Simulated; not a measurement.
**Rb3N: a trial structure relaxed**

Aim: relax a trial structure of Rb3N and see where it ends.

Method: DFT PBE, scalar-relativistic, plane waves, PAW.

## (1) The structure to begin with

Symmetry: Pm-3m, No. 221, cubic system. The conventional cell has a = 5.127 Å, b = 5.127 Å, c = 5.127 Å, α = 90.00°, β = 90.00°, γ = 90.00°. Around Rb (site symmetry 4/mmm) lie 8 Rb at 3.63 Å and 4 N at 3.63 Å. N (site symmetry m-3m) is surrounded by 12 Rb at 3.63 Å.

Structure file:

```
CELL_PARAMETERS angstrom
5.12729 0.00000 0.00000
0.00000 5.12729 0.00000
0.00000 0.00000 5.12729
ATOMIC_POSITIONS crystal
Rb 0.50000 0.00000 0.50000
Rb 0.00000 0.50000 0.50000
Rb 0.50000 0.50000 0.00000
N 0.00000 0.00000 0.00000
```

Recipe of the guess: species swapped into a database cell of DyPd3 (Pm-3m, No. 221), with N on the Dy sites and Rb on the Pd sites. Lengths come from tabulated atomic sizes and are only a guess.

## (2) Probe: one point on a coarse mesh

input.yaml reads:

```yaml
crystal:
  lattice:
    - [5.1272921, 0.0, 0.0]
    - [0.0, 5.1272921, 0.0]
    - [0.0, 0.0, 5.1272921]
  atoms:
    - { symbol: Rb, position: [0.5, 0.0, 0.5] }
    - { symbol: Rb, position: [0.0, 0.5, 0.5] }
    - { symbol: Rb, position: [0.5, 0.5, 0.0] }
    - { symbol: "N", position: [0.0, 0.0, 0.0] }
basis:
  ecutwfc: 420
kpoints:
  mp_grid: { grid: [4, 4, 4] }
hamiltonian:
  xc: pbe
scf:
  occupations: { method: gaussian, width: 0.1 }
  lower_state_search: "off"
output:
  forces: true
  stress: true
  eigenvalues: true
```

Command:

```sh
> dft run input.yaml --threads 1 --pin off --max-ram 2048MiB --backend cpu --events-out ev --progress --plain --runs-dir out
```

What it wrote, shortened:

```text
[...]
SCF converged after 6 iterations
Free energy (F): -10182.058484 eV
[...]
E sigma→0 (E₀):  -10182.041541 eV
Entropy (-TS):   -0.033887 eV (-8.472 meV/atom)
Fermi energy:    5.732729 eV
[...]
--- Forces (eV/Å), atoms counted from 1 ---
  atom   1  Rb    -0.00000000    -0.00000000     0.00000000
  atom   2  Rb     0.00000000     0.00000000     0.00000000
  atom   3  Rb    -0.00000000     0.00000000    -0.00000000
  atom   4  N     -0.00000000    -0.00000000    -0.00000000
[...]
--- Stress (GPa, compression-positive) ---
        0.188239       0.000000      -0.000000
        0.000000       0.188239       0.000000
        0.000000       0.000000       0.188239
  P = ⅓ Tr σ = 0.1882 GPa (1.882 kbar)
--- Band table (eV; the first three rows and the last of 10) ---
  k-point 0: bands = ["-23.0506", "-22.8118", "-22.8118", "-7.6552", "-7.6552", "-7.6552", "-6.7831", "-6.7831", "-6.7831", "-6.5698", "-6.5698", "-6.5698", "-5.0442", "4.2174", "5.8631", "5.8631", "5.8631", "6.8882", "7.8643", "7.8643"]
[...]
```

Wall time 1.3 s (1 thread of Arm Neoverse V2, shared host); peak memory 0.32 GiB.

The probe gives pressure 0.2 GPa, largest force 0.00 eV/Å, gap on this mesh none (metal). The coarse relaxation is skipped.

## (3) Spin check on a coarse mesh

Edit input.yaml of step 2 so:

```diff
@@ -9,3 +9,3 @@
     - { symbol: Rb, position: [0.5, 0.5, 0.0] }
-    - { symbol: "N", position: [0.0, 0.0, 0.0] }
+    - { symbol: "N", position: [0.0, 0.0, 0.0], spin: 1.0 }
 basis:
@@ -23 +23,4 @@
   eigenvalues: true
+  populations: true
+magnetization:
+  spin_polarized: true
```

Command:

```sh
> dft run input.yaml --threads 1 --pin off --max-ram 2048MiB --backend cpu --events-out ev --progress --plain --runs-dir out
```

What it wrote, shortened:

```text
[...]
SCF converged after 18 iterations
Magnetization: 0.9092 μB (16.4546 up, 15.5454 down)
Absolute magnetization: 1.1068 μB (∫|ρ↑−ρ↓|, with the PAW one-centre terms)
Spin contamination: 0.0345 ħ² per cell (⟨S²⟩ above its minimum at these occupations)
[...]
  k-point 0 ↑: bands = ["-23.0031", "-22.7642", "-22.7642", "-7.5998", "-7.5998", "-7.5998", "-6.7489", "-6.7489", "-6.7489", "-6.5213", "-6.5213", "-6.5213", "-5.6764", "4.0964", "5.3282", "5.3282", "5.3282", "6.8437", "7.9132", "7.9132", "8.2444"]
[...]
--- Löwdin populations: 4 sites ---
  site symbol       q [e]    m [muB]
     0     Rb      8.4259    -0.0266
     1     Rb      8.4259    -0.0266
     2     Rb      8.4259    -0.0266
     3      N      6.1657     0.8521
  spilling = 0.017393 (of n_electrons = 32.000000)
```

Run time: 5 s. Hardware: 1 thread of Arm Neoverse V2, shared host; peak memory 0.35 GiB.

By site:

```
atom  moment in the atom's sphere (μB)  Löwdin electrons
 Rb1                              0.02              8.43
 Rb2                              0.02              8.43
 Rb3                              0.02              8.43
  N4                              0.77              6.17
```

The Löwdin counts miss 0.56 of the 32 electrons, which the atomic orbitals do not span, so they are no charges.

The same cell is solved with trial moments on N. The largest site moment that stays is 0.77 μB and the cell's total 0.91 μB. The workflow keeps spin only above 0.25 μB on a site, so spin is kept from here on.

## (4) Final relaxation

input.yaml reads:

```yaml
crystal:
  lattice:
    - [5.1272921, 0.0, 0.0]
    - [0.0, 5.1272921, 0.0]
    - [0.0, 0.0, 5.1272921]
  atoms:
    - { symbol: Rb, position: [0.5, 0.0, 0.5] }
    - { symbol: Rb, position: [0.0, 0.5, 0.5] }
    - { symbol: Rb, position: [0.5, 0.5, 0.0] }
    - { symbol: "N", position: [0.0, 0.0, 0.0], spin: 0.85 }
basis:
  ecutwfc: 420
kpoints:
  mp_grid: { grid: [10, 10, 10] }
hamiltonian:
  xc: pbe
scf:
  occupations: { method: gaussian, width: 0.1 }
output:
  forces: true
  stress: true
  eigenvalues: true
  populations: true
magnetization:
  spin_polarized: true
relax:
  adjacent_minimum: "off"
  f_tol: 0.01
  max_steps: 80
  cell: { stress_tol: 0.05 }
```

Command:

```sh
> dft run input.yaml --threads 1 --pin off --max-ram 2048MiB --backend cpu --events-out ev --progress --plain --runs-dir out
```

What it wrote:

```text
Warning: RAYON_NUM_THREADS=1 ignored (pool sized by the plan → 1); use --threads N
Engine: dft, aarch64-unknown-linux-gnu
Pseudopotentials: kind: paw
Pseudopotential: Rb, paw, valence charge 9, recommended cutoff 420 eV (normal), Rb.paw
Pseudopotential: N, paw, valence charge 5, recommended cutoff 420 eV (normal), N.paw
Functional definition: PBE
  parameter kappa = 0.804
  parameter beta = 0.06672455060314922
  exchange = pbe_x(kappa = kappa, mu = beta*pi^2/3)
  correlation = pbe_c(beta = beta)
Crystal: 4 atoms, lattice volume = 134.792 Å³
Basis set: ecut = 420 eV, 2601 PW (Γ), exchange–correlation on 72×72×72 points (8 copies of the dense FFT grid, shifted against one another)
Bands: 21, of which v1, the nominal top of the filled ones, is band 16 counted from 1 (15 counted from 0)
Symmetry: 48 space group operations
Space group: Pm-3m (ITA 221), of the structure as read, at distance tolerance 5.1e-5 Å
Magnetic group: BNS 221.92 (UNI 1594), of the structure as read, at distance tolerance 5.1e-5 Å
k-points: 56 of 1000
Non-local potential: Rb, projectors of the file, l = 0: 3, l = 1: 2, l = 2: 2
Non-local potential: N, projectors of the file, l = 0: 2, l = 1: 2, l = 2: 1
PAW form: soft (Blöchl's): semilocal exchange-correlation on the pseudo side does not see the compensation charge
PAW one-centre angular grid: Rb, 110 points (default); XC on 64 Gauss nodes
PAW one-centre angular grid: N, 110 points (default); XC on 64 Gauss nodes
Initial density: superposition of atomic densities (chi_scale 0.1, normalization cell, long waves kept (reshape's long-wave potential 0.02 eV rms))
Starting moments: Σ|m| = 0.85 μB on 1 of 4 sites
Initial wavefunctions: pseudopotential atomic-orbital guess
Functional: x = pbe(κ = 0.804, μ = 0.2195149727645171), c = pbe(β = 0.06672455060314922)
SCF iter   1: F=—  HF=-10183.695097 eV  |F-HF|=—  |Δ(HF+E_count)|=         —  Δρ=4.39e-2 (↑3.87e-2 ↓4.39e-2)  dr2=1.66e1  dr2_m=2.48e-2  M=1.456 μB ∫|m|=1.476 μB  β_m=1.00  ethr=3.10e-3  ⟨swp⟩=7.0  Hψ=12185  notcnv=0
preconditioner: auto → Kerker (q_TF=auto, 2.147 Å⁻¹)  [metal: Δε(μ)=0.027 eV  Ē_g=12.096 eV  σ=0.100 eV  W_gap=0.15  n_scr=26 (ndim 8)  ℏωp=16.3 eV  f_vac=0.000  D(μ)=3.28/eV (n_scr^D=18)]
spin=Collinear: Kerker preconditioning applied to the charge; magnetization (m = ρ↑ − ρ↓) channel mixes plain (no charge-response kernel on spin).
SCF iter   2: F=—  HF=-10182.004519 eV  |F-HF|=—  |Δ(HF+E_count)|=    1.69e0  Δρ=1.04e-2 (↑4.42e-3 ↓1.04e-2)  dr2=3.41e-1  dr2_m=4.60e-2  M=0.647 μB ∫|m|=0.925 μB  β_m=0.30  ethr=3.10e-3  ⟨swp⟩=3.0  Hψ=4681  notcnv=0  defer=4
SCF iter   3: F=—  HF=-10182.036997 eV  |F-HF|=—  |Δ(HF+E_count)|=   3.25e-2  Δρ=5.24e-3 (↑4.22e-3 ↓5.24e-3)  dr2=8.48e-2  dr2_m=1.67e-2  M=0.712 μB ∫|m|=0.956 μB  β_m=0.30  ethr=1.07e-3  ⟨swp⟩=1.8  Hψ=2986  notcnv=0  defer=4
SCF iter   4: F=—  HF=-10182.090255 eV  |F-HF|=—  |Δ(HF+E_count)|=   5.33e-2  Δρ=4.73e-3 (↑4.73e-3 ↓3.02e-3)  dr2=1.28e-1  dr2_m=3.06e-3  M=0.827 μB ∫|m|=1.022 μB  β_m=1.00  ethr=2.65e-4  ⟨swp⟩=3.0  Hψ=4696  notcnv=0  defer=4
SCF iter   5: F=—  HF=-10182.104918 eV  |F-HF|=—  |Δ(HF+E_count)|=   1.47e-2  Δρ=3.65e-3 (↑8.87e-4 ↓3.65e-3)  dr2=4.60e-2  dr2_m=4.80e-3  M=0.678 μB ∫|m|=0.919 μB  β_m=0.30  ethr=2.65e-4  ⟨swp⟩=2.0  Hψ=3080  notcnv=0  defer=5
SCF iter   6: F=—  HF=-10182.106027 eV  |F-HF|=—  |Δ(HF+E_count)|=   1.11e-3  Δρ=1.20e-3 (↑1.08e-3 ↓1.20e-3)  dr2=2.98e-3  dr2_m=1.40e-3  M=0.726 μB ∫|m|=0.944 μB  β_m=1.00  ethr=1.44e-4  ⟨swp⟩=1.7  Hψ=2579  notcnv=0  defer=4
SCF iter   7: F=—  HF=-10182.109320 eV  |F-HF|=—  |Δ(HF+E_count)|=   3.29e-3  Δρ=1.21e-3 (↑3.64e-4 ↓1.21e-3)  dr2=7.36e-3  dr2_m=2.74e-4  M=0.731 μB ∫|m|=0.932 μB  β_m=0.30  ethr=9.30e-6  ⟨swp⟩=2.1  Hψ=3005  notcnv=0  defer=4
SCF iter   8: F=—  HF=-10182.109189 eV  |F-HF|=—  |Δ(HF+E_count)|=   1.31e-4  Δρ=4.38e-4 (↑2.06e-4 ↓4.38e-4)  dr2=6.87e-4  dr2_m=1.01e-4  M=0.755 μB ∫|m|=0.947 μB  β_m=1.00  ethr=9.30e-6  ⟨swp⟩=1.9  Hψ=2654  notcnv=0  defer=3
SCF iter   9: F=—  HF=-10182.110172 eV  |F-HF|=—  |Δ(HF+E_count)|=   9.83e-4  Δρ=2.94e-4 (↑2.94e-4 ↓2.64e-4)  dr2=2.82e-5  dr2_m=9.34e-5  M=0.795 μB ∫|m|=0.974 μB  β_m=1.00  ethr=2.15e-6  ⟨swp⟩=2.1  Hψ=3679  notcnv=0  defer=3
SCF iter  10: F=—  HF=-10182.111218 eV  |F-HF|=—  |Δ(HF+E_count)|=   1.05e-3  Δρ=3.82e-4 (↑3.39e-4 ↓3.82e-4)  dr2=6.22e-4  dr2_m=1.19e-4  M=0.833 μB ∫|m|=1.008 μB  β_m=1.00  ethr=8.80e-8  ⟨swp⟩=2.6  Hψ=4202  notcnv=0  defer=8
SCF iter  11: F=—  HF=-10182.112115 eV  |F-HF|=—  |Δ(HF+E_count)|=   8.97e-4  Δρ=3.82e-4 (↑3.59e-4 ↓3.82e-4)  dr2=1.02e-3  dr2_m=1.04e-4  M=0.864 μB ∫|m|=1.038 μB  β_m=1.00  ethr=8.80e-8  ⟨swp⟩=2.6  Hψ=4171  notcnv=0  defer=8
SCF iter  12: F=—  HF=-10182.112939 eV  |F-HF|=—  |Δ(HF+E_count)|=   8.23e-4  Δρ=5.26e-4 (↑4.35e-4 ↓5.26e-4)  dr2=2.61e-3  dr2_m=1.18e-4  M=0.894 μB ∫|m|=1.069 μB  β_m=1.00  ethr=8.80e-8  ⟨swp⟩=2.7  Hψ=4158  notcnv=0  defer=8
SCF iter  13: F=—  HF=-10182.113444 eV  |F-HF|=—  |Δ(HF+E_count)|=   5.05e-4  Δρ=4.84e-4 (↑4.46e-4 ↓4.84e-4)  dr2=2.95e-3  dr2_m=7.52e-5  M=0.915 μB ∫|m|=1.091 μB  β_m=1.00  ethr=8.80e-8  ⟨swp⟩=2.5  Hψ=4067  notcnv=0  defer=8
SCF iter  14: F=—  HF=-10182.113530 eV  |F-HF|=—  |Δ(HF+E_count)|=   8.69e-5  Δρ=2.97e-4 (↑2.97e-4 ↓1.50e-4)  dr2=6.70e-4  dr2_m=2.38e-5  M=0.918 μB ∫|m|=1.099 μB  β_m=0.30  ethr=8.80e-8  ⟨swp⟩=2.3  Hψ=4230  notcnv=0  defer=8
SCF iter  15: F=—  HF=-10182.113627 eV  |F-HF|=—  |Δ(HF+E_count)|=   9.62e-5  Δρ=2.94e-4 (↑2.94e-4 ↓1.93e-4)  dr2=8.34e-4  dr2_m=2.19e-5  M=0.922 μB ∫|m|=1.103 μB  β_m=0.30  ethr=8.80e-8  ⟨swp⟩=1.8  Hψ=2834  notcnv=0  defer=8
Mixer restart at iter 15: flushing history
spin-set hold released at iteration 15 (site moments contracting): the magnetisation degrees of freedom join the quasi-Newton model from the next iteration; the mixer history was flushed
SCF iter  16: F=—  HF=-10182.113650 eV  |F-HF|=—  |Δ(HF+E_count)|=   2.30e-5  Δρ=1.79e-4 (↑1.79e-4 ↓1.25e-4)  dr2=1.04e-4  dr2_m=1.78e-5  M=0.918 μB ∫|m|=1.101 μB  β_m=0.32  ethr=8.80e-8  ⟨swp⟩=2.1  Hψ=3339  notcnv=0  defer=8
SCF iter  17: F=—  HF=-10182.113705 eV  |F-HF|=—  |Δ(HF+E_count)|=   5.58e-5  Δρ=1.57e-4 (↑1.57e-4 ↓5.82e-5)  dr2=8.43e-5  dr2_m=1.28e-5  M=0.921 μB ∫|m|=1.104 μB  β_m=0.20  ethr=8.80e-8  ⟨swp⟩=2.0  Hψ=3325  notcnv=0  defer=8
SCF iter  18: F=—  HF=-10182.113783 eV  |F-HF|=—  |Δ(HF+E_count)|=   7.79e-5  Δρ=1.08e-4 (↑1.08e-4 ↓7.26e-5)  dr2=2.77e-5  dr2_m=7.70e-6  M=0.924 μB ∫|m|=1.107 μB  β_m=0.42  ethr=8.80e-8  ⟨swp⟩=1.9  Hψ=3151  notcnv=0  defer=8
SCF iter  19: F=—  HF=-10182.113878 eV  |F-HF|=—  |Δ(HF+E_count)|=   9.45e-5  Δρ=4.26e-5 (↑4.26e-5 ↓2.84e-5)  dr2=1.60e-6  dr2_m=1.45e-6  M=0.931 μB ∫|m|=1.115 μB  β_m=0.81  ethr=8.66e-8  ⟨swp⟩=2.2  Hψ=3858  notcnv=0  defer=8
SCF iter  20: F=—  HF=-10182.113903 eV  |F-HF|=—  |Δ(HF+E_count)|=   2.48e-5  Δρ=1.31e-5 (↑7.92e-6 ↓1.31e-5)  dr2=2.32e-7  dr2_m=1.23e-7  M=0.938 μB ∫|m|=1.121 μB  β_m=0.91  ethr=4.99e-9  ⟨swp⟩=2.8  Hψ=4708  notcnv=0  defer=8
SCF iter  21: F=—  HF=-10182.113903 eV  |F-HF|=—  |Δ(HF+E_count)|=   2.34e-7  Δρ=9.67e-6 (↑3.93e-6 ↓9.67e-6)  dr2=1.77e-7  dr2_m=5.31e-8  M=0.939 μB ∫|m|=1.122 μB  β_m=0.95  ethr=3.13e-10  ⟨swp⟩=7.5  Hψ=11689  notcnv=0
iter 22 did not close the SCF: its close was put off until two iterations running show no level that it waits for move by more than its bar (scf_convergence_deferred on its scf_iter line)
SCF iter  22: F=-10182.113903 eV  HF=-10182.113903 eV  |F-HF|=3.15e-9  |Δ(HF+E_count)|=   1.37e-8  Δρ=8.43e-7 (↑6.17e-7 ↓8.43e-7)  dr2=1.68e-9  dr2_m=5.16e-10  M=0.939 μB ∫|m|=1.123 μB  β_m=0.98  ethr=3.13e-10  ⟨swp⟩=2.7  Hψ=8131  notcnv=0
SCF iter  23: F=-10182.113903 eV  HF=-10182.113903 eV  |F-HF|=1.53e-10  |Δ(HF+E_count)|=   1.11e-8  Δρ=1.66e-7 (↑1.38e-7 ↓1.66e-7)  dr2=1.18e-10  dr2_m=1.37e-11  M=0.939 μB ∫|m|=1.123 μB  ethr=5.26e-12  ⟨swp⟩=1.1  Hψ=6904  notcnv=0
SCF 1 converged in 23 iterations: F = -10182.113903 eV  dr2 = 1.18e-10
relax step   1: F+E_penalty+E_count = -10182.11390291 eV  Δ(F+E_penalty+E_count) = +0.000e0 eV  max|allowed force component| = 1.273e-29 eV/Å  Δτ_max = 0.0000 Å  P = +0.458 GPa  Ω = 134.792 Å³  (23 SCF iters, dr2 threshold 1.00e-7 eV, accepted)
[... 19 lines left out ...]
relax step   2: F+E_penalty+E_count = -10182.11853442 eV  Δ(F+E_penalty+E_count) = -4.632e-3 eV  max|allowed force component| = 1.519e-29 eV/Å  Δτ_max = 0.0000 Å  P = +0.334 GPa  Ω = 137.036 Å³  energy of the carried Pulay correction = -9.045e-4 eV  (8 SCF iters, dr2 threshold 4.00e-7 eV, accepted)
[... 15 lines left out ...]
relax step   3: F+E_penalty+E_count = -10182.12317068 eV  Δ(F+E_penalty+E_count) = -4.636e-3 eV  max|allowed force component| = 2.934e-30 eV/Å  Δτ_max = 0.0000 Å  P = +0.035 GPa  Ω = 143.467 Å³  energy of the carried Pulay correction = -3.416e-3 eV  (8 SCF iters, dr2 threshold 2.79e-7 eV, accepted)
[... 12 lines left out ...]
relax step   4: F+E_penalty+E_count = -10182.12790374 eV  Δ(F+E_penalty+E_count) = -4.733e-3 eV  max|allowed force component| = 3.254e-30 eV/Å  Δτ_max = 0.0000 Å  P = +0.085 GPa  Ω = 143.467 Å³  stress off target by 8.55e-2 GPa  SCF on the basis re-selected at this cell (its energy is not comparable with the rows above)  (7 SCF iters)
[... 16 lines left out ...]
relax step   5: F+E_penalty+E_count = -10182.12774097 eV  Δ(F+E_penalty+E_count) = +1.628e-4 eV  max|allowed force component| = 2.539e-30 eV/Å  Δτ_max = 0.0000 Å  P = +0.020 GPa  Ω = 145.410 Å³  energy of the carried Pulay correction = -7.924e-4 eV  (8 SCF iters, dr2 threshold 1.83e-8 eV, accepted)
[... 10 lines left out ...]
relax step   6: F+E_penalty+E_count = -10182.12854898 eV  Δ(F+E_penalty+E_count) = -8.080e-4 eV  max|allowed force component| = 2.206e-30 eV/Å  Δτ_max = 0.0000 Å  P = +0.023 GPa  Ω = 145.410 Å³  stress off target by 2.31e-2 GPa  SCF on the basis re-selected at this cell (its energy is not comparable with the rows above)  (6 SCF iters)
basis re-selected at this cell: Δ(F+E_penalty+E_count) = -8.080e-4 eV, ΔP = +0.004 GPa vs the last step (what re-selecting the basis moved, of the pressure what is left beyond the Pulay correction that the steps carried, after the strain that the cell walked since its last selection, with what the two solves' SCF thresholds leave and, on support functions, any second-order correction that the steps lacked; it is no measure of the basis error at this ecutwfc). This SCF's stress stands 2.31e-2 GPa from its target on what of the cell is left free (relax.cell.stress_tol is 5.00e-2 GPa) and its largest allowed force component is 2.21e-30 eV/Å (relax.f_tol is 1.00e-2 eV/Å): within both
SCF converged after 6 iterations
Magnetization: 1.0519 μB (16.5260 up, 15.4740 down)
Absolute magnetization: 1.3055 μB (∫|ρ↑−ρ↓|, with the PAW one-centre terms)
Spin contamination: 0.0511 ħ² per cell (⟨S²⟩ above its minimum at these occupations)
Per-site moments (μB) at R_I (Å): [(0.021958364594287995, 1.5338158830456636), (0.02195836459428803, 1.5338158830456636), (0.021958364594287936, 1.5338158830456636), (0.8840144338370749, 1.5338158830456636)]
Free energy (F): -10182.128549 eV
Harris-Foulkes:  -10182.128549 eV  (|F-HF|=7.28e-12)
Internal energy: -10182.098366 eV  (E = F + TS)
E sigma→0 (E₀):  -10182.113457 eV
Entropy (-TS):   -0.030183 eV (-7.546 meV/atom)
Fermi energy:    5.343818 eV
--- Per-component energies (eV) ---
  E_band       = -260.402818
  E_kinetic    = 697.879614
  E_local      = -1834.314592  (includes V_loc(G=0)·N_el)
  E_nonlocal   = 567.045005
  E_hartree    = 460.278052
  E_xc         = -449.135754
  E_vxc        = -483.427816  (∫ρ·V_xc dr)
  E_paw        = -7979.775493  (= ΣΔE_a)
  E_vpaw       = -128.141189  (= ΣTr[D̂ρ^β])
  E_aug_tail   = 0.000079  (compensation charges beyond the density's cutoff)
  E_ewald      = -1644.075276
  E_smearing   = -0.030183  (= −TS)
  E_closure    = 0.000000  (closes the sum)
  Σ components = -10182.128549   (vs F -10182.128549, Δ=0.00e0)
--- Forces (eV/Å), atoms counted from 1 ---
  atom   1  Rb     0.00000000     0.00000000     0.00000000
  atom   2  Rb    -0.00000000     0.00000000    -0.00000000
  atom   3  Rb    -0.00000000     0.00000000    -0.00000000
  atom   4  N     -0.00000000    -0.00000000    -0.00000000
  max |Σ_I F_I| component: 5.90e-30 eV/Å
--- Stress (GPa, compression-positive) ---
        0.023075      -0.000000      -0.000000
       -0.000000       0.023075       0.000000
       -0.000000       0.000000       0.023075
  P = ⅓ Tr σ = 0.0231 GPa (0.231 kbar)
--- Band table (eV; the first three rows and the last of 112) ---
  k-point 0 ↑: bands = ["-23.5493", "-23.3671", "-23.3671", "-8.0752", "-8.0752", "-8.0752", "-7.3634", "-7.3634", "-7.3634", "-7.1750", "-7.1750", "-7.1750", "-6.3664", "3.4944", "4.6394", "4.6394", "4.6394", "6.2330", "7.3440", "7.3440", "7.7182"]
  k-point 1 ↑: bands = ["-23.5454", "-23.3711", "-23.3670", "-8.0642", "-8.0642", "-8.0610", "-7.3684", "-7.3684", "-7.3662", "-7.2091", "-7.1834", "-7.1834", "-6.3544", "3.5585", "4.5813", "4.6241", "4.6241", "6.3451", "7.4186", "7.4331", "7.7482"]
  k-point 2 ↑: bands = ["-23.5342", "-23.3824", "-23.3669", "-8.0332", "-8.0332", "-8.0183", "-7.3849", "-7.3849", "-7.3737", "-7.3006", "-7.2037", "-7.2037", "-6.3258", "3.7020", "4.5072", "4.5852", "4.5852", "6.6100", "7.6151", "7.6909", "7.8325"]
  k-point 55 ↓: bands = ["-23.4189", "-23.4189", "-23.4189", "-8.5033", "-7.8779", "-7.8779", "-7.8779", "-7.2898", "-7.2898", "-7.0797", "-7.0797", "-7.0797", "-5.1617", "5.3335", "5.3335", "5.3335", "6.4994", "6.4994", "6.4994", "7.8502", "8.6635"]
--- Relaxed structure (4 steps of the walk, 4 accepted, 2 SCFs on fresh bases) ---
  F+E_penalty+E_count = -10182.12854898 eV   max|allowed force component| = 2.206e-30 eV/Å   (the final SCF, on the basis selected at the relaxed cell)
  cell:  # Å, volume = 145.4095 Å³
    - [5.258529027845921, -2.9049443327840805e-33, 8.66668474974256e-34]
    - [-2.904944332784081e-33, 5.258529027845921, -3.209883240645393e-35]
    - [1.2518544638517033e-33, -3.209883240645393e-35, 5.258529027845921]
  atoms:
    - { symbol: Rb, position: [0.5, 2.445463632240078e-38, 0.5] }
    - { symbol: Rb, position: [-3.179102734787016e-36, 0.5, 0.5] }
    - { symbol: Rb, position: [0.5, 0.5, 1.3450050020224482e-37] }
    - { symbol: N, position: [7.580937289653224e-36, -2.690010005614162e-37, -2.078644095790643e-37] }
--- Löwdin populations: 4 sites ---
  site symbol       q [e]    m [muB]
     0     Rb      8.4576    -0.0273
     1     Rb      8.4576    -0.0273
     2     Rb      8.4576    -0.0273
     3      N      6.1120     0.9714
  spilling = 0.016100 (of n_electrons = 32.000000)
```

Wall time 1.9 min (1 thread of Arm Neoverse V2, shared host); peak memory 0.56 GiB.

Relaxation path:

```
step  energy from step 1 (eV/cell)  largest force component (eV/Å)  pressure (GPa)  volume (Å³)
   1                        0.0000                          0.0000            0.46       134.79
   2                       -0.0046                          0.0000            0.33       137.04
   3                       -0.0093                          0.0000            0.04       143.47
   4                       -0.0140                          0.0000            0.09       143.47
   5                       -0.0138                          0.0000            0.02       145.41
   6                       -0.0146                          0.0000            0.02       145.41
```

Step 1 is the start. Steps 4, 6 each repeat the geometry before them on a plane-wave basis chosen anew, so the energy can jump there without any move.

|  | before | after | change |
| --- | --- | --- | --- |
| a (Å) | 5.127 | 5.259 | +2.6 % |
| b (Å) | 5.127 | 5.259 | +2.6 % |
| c (Å) | 5.127 | 5.259 | +2.6 % |
| volume (Å³/atom) | 33.70 | 36.35 | +7.9 % |
| shortest distance (Å) | 3.626 | 3.718 | +2.6 % |
| space group (0.01 Å) | Pm-3m | Pm-3m | same |

The run keeps the 48 symmetry operations of the start, so it could not have lowered the symmetry.

Site by site:

```
atom  moment in the atom's sphere (μB)  Löwdin electrons
 Rb1                              0.02              8.46
 Rb2                              0.02              8.46
 Rb3                              0.02              8.46
  N4                              0.88              6.11
```

The Löwdin counts miss 0.52 of the 32 electrons, which the atomic orbitals do not span, so they are no charges.

(Continued in part 2 of 2.)
